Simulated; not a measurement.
# Zr2Pd2Se: from a guess to a relaxed structure, part 4 of 4

Where does this trial cell of Zr2Pd2Se go when cell and atoms are let free?

DFT PBE, scalar-relativistic, plane waves, PAW. Earlier steps stand in the parts before.

## Step 9: Relaxing again on a mesh for the new cell

The input, input.yaml:

```yaml
crystal:
  lattice:
    - [4.0822148299, 0.0, 0.0]
    - [0.0, 4.0822148299, 0.0]
    - [0.0, 0.0, 12.7840124671]
  atoms:
    - { symbol: Zr, position: [0.0, 0.0, 0.5] }
    - { symbol: Zr, position: [0.5, 0.5, 0.5] }
    - { symbol: Zr, position: [0.0, 0.5, 0.8590620672] }
    - { symbol: Zr, position: [0.5, 0.0, 0.1409379328] }
    - { symbol: Pd, position: [0.0, 0.0, 0.0] }
    - { symbol: Pd, position: [0.5, 0.5, 0.0] }
    - { symbol: Pd, position: [0.0, 0.5, 0.653973282] }
    - { symbol: Pd, position: [0.5, 0.0, 0.346026718] }
    - { symbol: Se, position: [0.0, 0.5, 0.3256601746] }
    - { symbol: Se, position: [0.5, 0.0, 0.6743398254] }
basis:
  ecutwfc: 420
kpoints:
  mp_grid: { grid: [10, 10, 4] }
hamiltonian:
  xc: pbe
scf:
  occupations: { method: gaussian, width: 0.1 }
output:
  forces: true
  stress: true
  eigenvalues: true
  write_density: true
  write_potential: true
  elf: true
  volumetric_format: npy
relax:
  adjacent_minimum: "off"
  f_tol: 0.01
  max_steps: 80
  cell: { stress_tol: 0.05 }
```

On the command line:

```bash
$ dft run input.yaml --threads 1 --pin off --max-ram 2560MiB --backend cpu --events-out ev --progress --plain --runs-dir out
```

Output:

```text
Warning: RAYON_NUM_THREADS=1 ignored (pool sized by the plan → 1); use --threads N
Engine: dft, x86_64-unknown-linux-gnu
Pseudopotentials: kind: paw
Pseudopotential: Zr, paw, valence charge 12, recommended cutoff 420 eV (normal), Zr.paw
Pseudopotential: Pd, paw, valence charge 18, recommended cutoff 420 eV (normal), Pd.paw
Pseudopotential: Se, paw, valence charge 16, recommended cutoff 420 eV (normal), Se.paw
Functional definition: PBE
  parameter kappa = 0.804
  parameter beta = 0.06672455060314922
  exchange = pbe_x(kappa = kappa, mu = beta*pi^2/3)
  correlation = pbe_c(beta = beta)
Crystal: 10 atoms, lattice volume = 213.039 Å³
Basis set: ecut = 420 eV, 4211 PW (Γ), exchange–correlation on 60×60×180 points (8 copies of the dense FFT grid, shifted against one another)
Bands: 92, of which v1, the nominal top of the filled ones, is band 76 counted from 1 (75 counted from 0)
Symmetry: 16 space group operations
Space group: P4/nmm (ITA 129), of the structure as read, at distance tolerance 6.0e-5 Å
k-points: 63 of 400
Non-local potential: Zr, projectors of the file, l = 0: 3, l = 1: 2, l = 2: 2, l = 3: 2
Non-local potential: Pd, projectors of the file, l = 0: 2, l = 1: 2, l = 2: 2, l = 3: 1
Non-local potential: Se, projectors of the file, l = 0: 2, l = 1: 2, l = 2: 3, l = 3: 1
PAW form: soft (Blöchl's): semilocal exchange-correlation on the pseudo side does not see the compensation charge
PAW one-centre angular grid: Zr, 590 points (default); XC on 64 Gauss nodes
PAW one-centre angular grid: Pd, 590 points (default); XC on 64 Gauss nodes
PAW one-centre angular grid: Se, 590 points (default); XC on 64 Gauss nodes
Initial density: superposition of atomic densities (neutral atoms: chi_scale 0, normalization atom), corrected by the library's trained network
Initial wavefunctions: pseudopotential atomic-orbital guess
Functional: x = pbe(κ = 0.804, μ = 0.2195149727645171), c = pbe(β = 0.06672455060314922)
SCF iter   1: F=—  HF=-55568.257304 eV  |F-HF|=—  |Δ(HF+E_count)|=         —  Δρ=9.42e-3  dr2=1.22e0  ethr=1.77e-3  ⟨swp⟩=5.0  Hψ=19279  notcnv=0
preconditioner: auto → Kerker (q_TF=auto, 2.579 Å⁻¹)  [metal: Δε(μ)=0.012 eV  Ē_g=5.593 eV  σ=0.100 eV  W_gap=0.07  n_scr=66 (ndim 8)  ℏωp=21.0 eV  f_vac=0.007  D(μ)=6.23/eV (n_scr^D=48)]
SCF iter   2: F=—  HF=-55568.229079 eV  |F-HF|=—  |Δ(HF+E_count)|=   2.82e-2  Δρ=4.91e-3  dr2=5.38e-1  ethr=8.03e-4  ⟨swp⟩=1.0  Hψ=6678  notcnv=0  defer=2
SCF iter   3: F=—  HF=-55568.205965 eV  |F-HF|=—  |Δ(HF+E_count)|=   2.31e-2  Δρ=1.32e-3  dr2=4.09e-2  ethr=3.54e-4  ⟨swp⟩=1.0  Hψ=5362  notcnv=0  defer=2
SCF iter   4: F=—  HF=-55568.202936 eV  |F-HF|=—  |Δ(HF+E_count)|=   3.03e-3  Δρ=5.80e-4  dr2=2.47e-3  ethr=2.69e-5  ⟨swp⟩=1.8  Hψ=5477  notcnv=0  defer=2
SCF iter   5: F=—  HF=-55568.202556 eV  |F-HF|=—  |Δ(HF+E_count)|=   3.80e-4  Δρ=1.89e-4  dr2=2.90e-4  ethr=1.63e-6  ⟨swp⟩=2.1  Hψ=8704  notcnv=0  defer=2
SCF iter   6: F=—  HF=-55568.202538 eV  |F-HF|=—  |Δ(HF+E_count)|=   1.79e-5  Δρ=8.38e-5  dr2=3.04e-5  ethr=1.91e-7  ⟨swp⟩=2.0  Hψ=8875  notcnv=0  defer=2
SCF iter   7: F=—  HF=-55568.202880 eV  |F-HF|=—  |Δ(HF+E_count)|=   3.42e-4  Δρ=4.24e-5  dr2=6.62e-6  ethr=2.00e-8  ⟨swp⟩=2.0  Hψ=9269  notcnv=0  defer=70
SCF iter   8: F=—  HF=-55568.202881 eV  |F-HF|=—  |Δ(HF+E_count)|=   7.87e-7  Δρ=1.44e-5  dr2=7.16e-7  ethr=4.36e-9  ⟨swp⟩=2.0  Hψ=8859  notcnv=0  defer=71
SCF iter   9: F=-55568.202881 eV  HF=-55568.202881 eV  |F-HF|=1.23e-8  |Δ(HF+E_count)|=   3.00e-7  Δρ=3.61e-6  dr2=2.89e-8  ethr=6.58e-11  ⟨swp⟩=12.6  Hψ=37163  notcnv=0
SCF 1 converged in 9 iterations: F = -55568.202881 eV  dr2 = 2.89e-8
relax step   1: F+E_penalty+E_count = -55568.20288134 eV  Δ(F+E_penalty+E_count) = +0.000e0 eV  max|allowed force component| = 1.794e-2 eV/Å  Δτ_max = 0.0000 Å  P = -0.043 GPa  Ω = 213.039 Å³  (9 SCF iters, dr2 threshold 1.00e-7 eV, accepted)
[... 13 lines left out ...]
relax step   2: F+E_penalty+E_count = -55568.20315479 eV  Δ(F+E_penalty+E_count) = -2.734e-4 eV  max|allowed force component| = 2.839e-2 eV/Å  Δτ_max = 0.0045 Å  P = +0.056 GPa  Ω = 213.026 Å³  energy of the carried Pulay correction = +2.692e-6 eV  (7 SCF iters, dr2 threshold 6.00e-8 eV, accepted)
[... 11 lines left out ...]
relax step   3: F+E_penalty+E_count = -55568.20319769 eV  Δ(F+E_penalty+E_count) = -4.290e-5 eV  max|allowed force component| = 5.968e-3 eV/Å  Δτ_max = 0.0042 Å  P = -0.007 GPa  Ω = 213.217 Å³  energy of the carried Pulay correction = -3.839e-5 eV  (7 SCF iters, dr2 threshold 5.04e-8 eV, accepted)
[... 10 lines left out ...]
relax step   4: F+E_penalty+E_count = -55568.20322631 eV  Δ(F+E_penalty+E_count) = -2.862e-5 eV  max|allowed force component| = 5.963e-3 eV/Å  Δτ_max = 0.0000 Å  P = -0.007 GPa  Ω = 213.217 Å³  stress off target by 8.55e-3 GPa  SCF on the basis re-selected at this cell (its energy is not comparable with the rows above)  (6 SCF iters)
basis re-selected at this cell: Δ(F+E_penalty+E_count) = -2.862e-5 eV, ΔP = -0.000 GPa vs the last step (what re-selecting the basis moved, of the pressure what is left beyond the Pulay correction that the steps carried, after the strain that the cell walked since its last selection, with what the two solves' SCF thresholds leave and, on support functions, any second-order correction that the steps lacked; it is no measure of the basis error at this ecutwfc). This SCF's stress stands 8.55e-3 GPa from its target on what of the cell is left free (relax.cell.stress_tol is 5.00e-2 GPa) and its largest allowed force component is 5.96e-3 eV/Å (relax.f_tol is 1.00e-2 eV/Å): within both
SCF converged after 6 iterations
Free energy (F): -55568.203226 eV
Harris-Foulkes:  -55568.203226 eV  (|F-HF|=6.55e-11)
Internal energy: -55568.172069 eV  (E = F + TS)
E sigma→0 (E₀):  -55568.187648 eV
Entropy (-TS):   -0.031157 eV (-3.116 meV/atom)
Fermi energy:    13.815680 eV
--- Per-component energies (eV) ---
  E_band       = -2072.255281
  E_kinetic    = 3629.017614
  E_local      = -18131.689975  (includes V_loc(G=0)·N_el)
  E_nonlocal   = -2.744989
  E_hartree    = 7725.021451
  E_xc         = -1531.060528
  E_vxc        = -1808.341223  (∫ρ·V_xc dr)
  E_paw        = -30642.670210  (= ΣΔE_a)
  E_vpaw       = -1208.539166  (= ΣTr[D̂ρ^β])
  E_aug_tail   = -0.000360  (compensation charges beyond the density's cutoff)
  E_ewald      = -16614.045072
  E_smearing   = -0.031157  (= −TS)
  E_closure    = 0.000000  (closes the sum)
  Σ components = -55568.203226   (vs F -55568.203226, Δ=0.00e0)
--- Forces (eV/Å), atoms counted from 1 ---
  atom   1  Zr    -0.00000000    -0.00000000    -0.00000000
  atom   2  Zr     0.00000000     0.00000000     0.00000000
  atom   3  Zr    -0.00000000     0.00000000    -0.00359674
  atom   4  Zr     0.00000000    -0.00000000     0.00359674
  atom   5  Pd    -0.00000000    -0.00000000     0.00000000
  atom   6  Pd     0.00000000     0.00000000     0.00000000
  atom   7  Pd     0.00000000     0.00000000     0.00596294
  atom   8  Pd    -0.00000000    -0.00000000    -0.00596294
  atom   9  Se    -0.00000000     0.00000000    -0.00269385
  atom  10  Se     0.00000000     0.00000000     0.00269385
  max |Σ_I F_I| component: 8.67e-19 eV/Å
--- Stress (GPa, compression-positive) ---
       -0.006677       0.000000       0.000000
        0.000000      -0.006677      -0.000000
        0.000000      -0.000000      -0.008550
  P = ⅓ Tr σ = -0.0073 GPa (-0.073 kbar)
--- Band table (eV; the first three rows and the last of 63) ---
  k-point 0: bands = ["-71.3415", "-71.3230", "-70.8884", "-70.8884", "-37.1122", "-37.0924", "-37.0924", "-37.0620", "-36.9767", "-36.9767", "-36.8927", "-36.8853", "-36.5334", "-36.5334", "-36.5333", "-36.5333", "-36.0461", "-36.0190", "-34.9436", "-34.6524", "-34.6234", "-34.6212", "-34.6212", "-34.6175", "-34.5792", "-34.5792", "-34.5792", "-34.5792", "-34.5624", "-34.5621", "-14.0808", "-14.0652", "-14.0531", "-14.0531", "-14.0486", "-14.0486", "-13.4273", "-13.4273", "-13.1642", "-12.8259", "-12.3431", "-12.3431", "0.0042", "0.2081", "8.0255", "8.4292", "8.5451", "8.9104", "8.9206", "9.4250", "9.5024", "9.5024", "9.7670", "9.7670", "9.9443", "10.2283", "10.2531", "10.2644", "10.2644", "10.4047", "10.4439", "10.6167", "10.6441", "10.6441", "10.8422", "10.9370", "10.9370", "11.1346", "11.1346", "11.4670", "11.6240", "12.5883", "12.5972", "12.6273", "12.7076", "13.1718", "13.3822", "13.9017", "14.4347", "14.4347", "14.4429", "15.3130", "15.5132", "15.7395", "16.0227", "16.0227", "16.1492", "16.1492", "16.8867", "17.1898", "17.1898", "17.5606"]
[... 3 lines left out ...]
--- Relaxed structure (3 steps of the walk, 3 accepted, 1 SCFs on fresh bases) ---
  F+E_penalty+E_count = -55568.20322631 eV   max|allowed force component| = 5.963e-3 eV/Å   (the final SCF, on the basis selected at the relaxed cell)
  cell:  # Å, volume = 213.2171 Å³
    - [4.086616105429272, -3.949159100120571e-34, -3.1264176209287855e-34]
    - [-3.949159100120571e-34, 4.086616105429272, 1.9745795500602856e-34]
    - [-7.214276010272606e-34, 6.183665151662234e-34, 12.76715853228024]
  atoms:
    - { symbol: Zr, position: [-3.1565401555511723e-34, -4.953748212354947e-35, 0.5000000000000001] }
    - { symbol: Zr, position: [0.5, 0.5, 0.5000000000000001] }
    - { symbol: Zr, position: [3.6253770399347663e-34, 0.5, 0.8592631956149674] }
    - { symbol: Zr, position: [0.5, 9.435710880676098e-36, 0.1407368043850326] }
    - { symbol: Pd, position: [9.729102515872111e-34, 6.840890388490164e-35, -6.78473789211785e-21] }
    - { symbol: Pd, position: [0.5, 0.5, -6.784737892117838e-21] }
    - { symbol: Pd, position: [-3.7610153838444847e-34, 0.5, 0.6542099344492445] }
    - { symbol: Pd, position: [0.5, -2.005088562143669e-35, 0.34579006555075564] }
    - { symbol: Se, position: [-6.311605981277239e-34, 0.5, 0.32634302927301634] }
    - { symbol: Se, position: [0.5, -2.3589277201690017e-36, 0.6736569707269838] }
```

It took 11 min on 1 thread of Intel Xeon at 2.50GHz (Skylake/Cascade Lake), shared host; peak memory 1.1 GiB.

Relaxation path:

```
step  E - E(step 1) (eV/cell)  largest force component (eV/Å)  pressure (GPa)  volume (Å³)
   1                   0.0000                          0.0179           -0.04       213.04
   2                  -0.0003                          0.0284            0.06       213.03
   3                  -0.0003                          0.0060           -0.01       213.22
   4                  -0.0003                          0.0060           -0.01       213.22
```

Step 1 is the start. Step 4 repeats the geometry before it on a plane-wave basis chosen anew for that cell, so its energy need not be comparable with the rows above.

|  | before | after | change |
| --- | --- | --- | --- |
| a (Å) | 4.082 | 4.087 | +0.1 % |
| b (Å) | 4.082 | 4.087 | +0.1 % |
| c (Å) | 12.784 | 12.767 | -0.1 % |
| volume (Å³/atom) | 21.30 | 21.32 | +0.1 % |
| shortest distance (Å) | 2.622 | 2.618 | -0.1 % |
| space group (0.01 Å) | P4/nmm | P4/nmm | same |

Forces and stress were held to the start's 16 operations: a distortion of lower symmetry was not tested.

Density in a lattice plane of the grid's cell (edges 4.09 and 12.77 Å, at 0.000 of the third edge), which holds Zr and Pd and Se.

Ten even steps from ' ' (0.03 e/Å³) to '@' (19.60 e/Å³):
```
::              
                
                
                
                
      ..%%..    
      ..@@..    
                
..              
....          ..
..              
        ..      
      --**--    
      ..::..    
                
                
      ......    
      ......    
::..          ..
##==          ==
```
Columns run along the first of these edges and rows up along the second, over one cell in 8 and 20 even steps from the bottom left corner. Atoms in the plane (fractional): Zr at (1.00, 0.50), Zr at (0.50, 0.14), Pd at (0.00, 1.00), Pd at (0.50, 0.35), Se at (0.50, 0.67).

ELF in the same plane.

Values, 12 rows by 6 columns:
```
0.30 0.23 0.18 0.13 0.18 0.23
0.42 0.24 0.07 0.06 0.07 0.24
0.07 0.23 0.75 0.84 0.75 0.23
0.09 0.42 0.73 0.15 0.73 0.42
0.28 0.10 0.51 0.68 0.51 0.10
0.00 0.73 0.18 0.45 0.18 0.73
0.28 0.16 0.28 0.32 0.28 0.16
0.09 0.17 0.51 0.31 0.51 0.17
0.07 0.15 0.29 0.35 0.29 0.15
0.42 0.17 0.80 0.50 0.80 0.17
0.30 0.33 0.32 0.75 0.32 0.33
0.24 0.52 0.23 0.21 0.23 0.52
```
Columns run along the first of these edges and rows up along the second, over one cell in 6 and 12 even steps from the bottom left corner. Atoms in the plane (fractional): Zr at (1.00, 0.50), Zr at (0.50, 0.14), Pd at (0.00, 1.00), Pd at (0.50, 0.35), Se at (0.50, 0.67).

Both are smooth fields of the valence electrons: close to the nuclei they are not physical.

Maxima of ELF outside the ion cores: 0.84 beside Se, off the lines to its neighbours, 0.8 Å from Se; 0.77 in the shell around Se, 0.8 Å from Se; 0.51 between the atoms, 1.8 Å from Pd.

## Step 10: Outcome

The summary covers parts 1 to 4. Changes of volume or cell count from the first structure of part 1.

```
                              quantity                                                                       value
symmetry at the end (tolerance 0.05 Å)                                                space group P4/nmm (No. 129)
                     conventional cell  a = 4.087 Å, b = 4.087 Å, c = 12.767 Å, α = 90.00°, β = 90.00°, γ = 90.00°
                                volume                                                               21.32 Å³/atom
              energy over the elements                                                               -0.33 eV/atom
                       gap on the mesh                                                                none (metal)
```

**Reading.** The space group P4/nmm (No. 129) is kept, and the volume per atom grows by 19.7 % from the first guess. It lies below the elements, which doesn't yet make it stable: competing phases were not computed in this session. No finished test with a distortion of lower symmetry is shown, so the end may be a saddle point. Other magnetic orders were not searched.
